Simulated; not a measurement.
# C₂Br₂ClF₃: up Jacob's ladder to CCSD(T)

How much do the methods differ for C₂Br₂ClF₃? The plan is to run it at one geometry with functionals of several rungs and with coupled cluster, and see how far each lands from CCSD(T) at the basis-set limit for the atomisation energy.

Program: an electronic-structure code, Gaussian basis. Level of theory: functionals in def2-TZVPP, the program's frozen cores in correlated methods. These are calculated values, not measurements.

Plan: LDA (SPW92), PBE-D4, revPBE-D4, BLYP-D4, r2SCAN-D4, B97M-V, PBE0-D4, B3LYP-D4, r2SCANh-D4, r2SCAN0-D4, HSE06-D4, BHLYP-D4, CAM-B3LYP-D4, LC-ωPBE, ωB97X-V, ωB97M-V, B2PLYP, PBE-QIDH; CCSD(T)/def2-SVP; CCSD(T)/def2-TZVPP; MP2/def2-QZVPP; extrapolation to the limit; RPA on PBE.

## Step 1: The relaxed structure

All runs share one geometry, relaxed beforehand with PBE0-D4 in a triple-zeta def2 set.

SMILES `FC(F)(Br)C(F)(Cl)Br`, 8 atoms, charge 0, spin multiplicity 1.

Atoms are counted from 1 here; the program's logs count them from 0.

Bond lengths: F1–C2 1.327 Å, C2–F3 1.331 Å, C2–Br4 1.934 Å, C2–C5 1.557 Å, C5–F6 1.335 Å, C5–Cl7 1.757 Å, C5–Br8 1.929 Å. Angles: F1–C2–F3 108.5°, F1–C2–Br4 109.7°, F1–C2–C5 110.0°, F3–C2–Br4 108.5°, F3–C2–C5 108.5°, Br4–C2–C5 111.6°, C2–C5–F6 108.3°, C2–C5–Cl7 108.7°, C2–C5–Br8 110.9°, F6–C5–Cl7 109.1°, F6–C5–Br8 109.4°, Cl7–C5–Br8 110.4°.

## Step 2: LDA

This LDA is Slater exchange with PW92 correlation.

in.yaml

```yaml
crystal:
  periodic: [false, false, false]
  atoms:
    - {symbol: F, position_ang: [1.441049, -0.784930, -0.610066]}
    - {symbol: C, position_ang: [0.269622, -0.172928, -0.723579]}
    - {symbol: F, position_ang: [0.428548, 0.902291, -1.492284]}
    - {symbol: Br, position_ang: [-1.003178, -1.353539, -1.576268]}
    - {symbol: C, position_ang: [-0.228130, 0.289016, 0.677120]}
    - {symbol: F, position_ang: [-1.415540, 0.881037, 0.526434]}
    - {symbol: Cl, position_ang: [0.916490, 1.453576, 1.325839]}
    - {symbol: Br, position_ang: [-0.408873, -1.214535, 1.872794]}
basis:
  gaussian: {orbitals: def2-TZVPP}
hamiltonian: {xc: lda}
output: {orbitals: {seedname: orbitals}}
```

The run is started by

```
dft run in.yaml --threads 2 --pin off --events-out ev --progress --plain --max-ram 31744MiB --backend cuda --devices 0, --max-vram 18GiB
```

Further steps of the session: PBE-D4 (GGA); revPBE-D4 (GGA); BLYP-D4 (GGA); r2SCAN-D4 (meta-GGA); B97M-V (meta-GGA); PBE0-D4 (hybrid); B3LYP-D4 (hybrid); r2SCANh-D4 (hybrid); r2SCAN0-D4 (hybrid); HSE06-D4 (hybrid); BHLYP-D4 (hybrid); CAM-B3LYP-D4 (range-separated); LC-ωPBE (range-separated); ωB97X-V (range-separated); ωB97M-V (range-separated); B2PLYP (double hybrid); PBE-QIDH (double hybrid); CCSD(T) in def2-SVP; CCSD(T) in def2-TZVPP; MP2 in def2-QZVPP; RPA on PBE orbitals.

Q: Predict the results of all the runs planned. Wanted: atomisation energy, CCSD(T)/CBS; farthest beyond LDA; mean size of error, GGA; mean size of error, meta-GGA; mean size of error, hybrid; mean size of error, range-separated; mean size of error, double hybrid; gap, smallest and largest; T1 diagnostic.

As calculated:

```
                               quantity                                                                           value
        atomisation energy, CCSD(T)/CBS                                                                  646.0 kcal/mol
functionals within 6.5 kcal/mol (1.0 %)  BLYP-D4, B97M-V, r2SCANh-D4, CAM-B3LYP-D4, LC-ωPBE, ωB97X-V, ωB97M-V, PBE-QIDH
                    farthest beyond LDA                                                       BHLYP-D4 (-56.1 kcal/mol)
                mean size of error, GGA                                                                   19.3 kcal/mol
           mean size of error, meta-GGA                                                                    5.2 kcal/mol
             mean size of error, hybrid                                                                   18.2 kcal/mol
    mean size of error, range-separated                                                                    2.4 kcal/mol
      mean size of error, double hybrid                                                                   10.0 kcal/mol
              gap, smallest and largest                                           4.88 eV (BLYP-D4), 12.48 eV (LC-ωPBE)
                          T1 diagnostic                                                                          0.0103
triples share of the correlation energy                                                                           3.7 %
```

In words: The LDA atomisation energy is off by 173.2 kcal/mol (27 %): it overbinds. PBE-D4 misses by +44.3 kcal/mol. Double hybrids carry the basis error of their MP2 part in triple zeta, and no dispersion term here, so their miss is partly the set-up's. The rungs range-separated, meta-GGA miss on average by less than the doubt on the reference (6.5 kcal/mol), so they tie. The reference freezes the cores and leaves out relativity and excitations past (T), and its outer-core shells are covered unevenly, so misses under about 6.5 kcal/mol can't be ranked. All levels share the lack of spin-orbit coupling, which lowers the free heavy atoms and so the true binding. Hartree-Fock recovers 61 % of the binding; the rest is correlation. CCSD(T) in def2-SVP is off by -48.3 kcal/mol, so the small basis spoils what the method gains. Orbital gaps span 4.9 to 12.5 eV; exact exchange widens them. Against the measured enthalpy of formation, CCSD(T)/CBS is off by +1.2 kcal/mol and PBE-D4 by -43.0 kcal/mol. Left out at every level are anharmonicity, which would lower the calculated values a little, and the spin-orbit lowering of the F, C, Br, Cl atoms, which would raise them by several kJ/mol an atom or more for Cl, Br and I; core-valence correlation, missing in the reference, would lower it. Correlated methods include outer-core shells of Br, which these sets cover unevenly.

**Sources of the measured values.**

From CRC Handbook of Chemistry and Physics, for the gas of C2Br2ClF3 at 298.15 K: enthalpy of formation -656.6 kJ/mol.

Cost: 23 of the runs behind this (inputs of 8 atoms) took 1.4 to 67 s of wall time each (median 1.8 s), on one NVIDIA H100 GPU, with 2 threads of AMD EPYC 7R13. Of these: revPBE-D4/def2-TZVPP single point, 1.4 s; PBE0-D4/def2-TZVPP single point, 1.6 s; r2SCANh-D4/def2-TZVPP single point, 1.7 s; CCSD(T)/def2-SVP single point, 1.9 s; wB97M-V/def2-TZVPP single point, 2.6 s; PBE0-D4/def2-TZVP vibrational analysis, 67 s. This isn't a like-for-like benchmark. The hosts and some GPUs were shared, so the times are rough. The program was a development build.
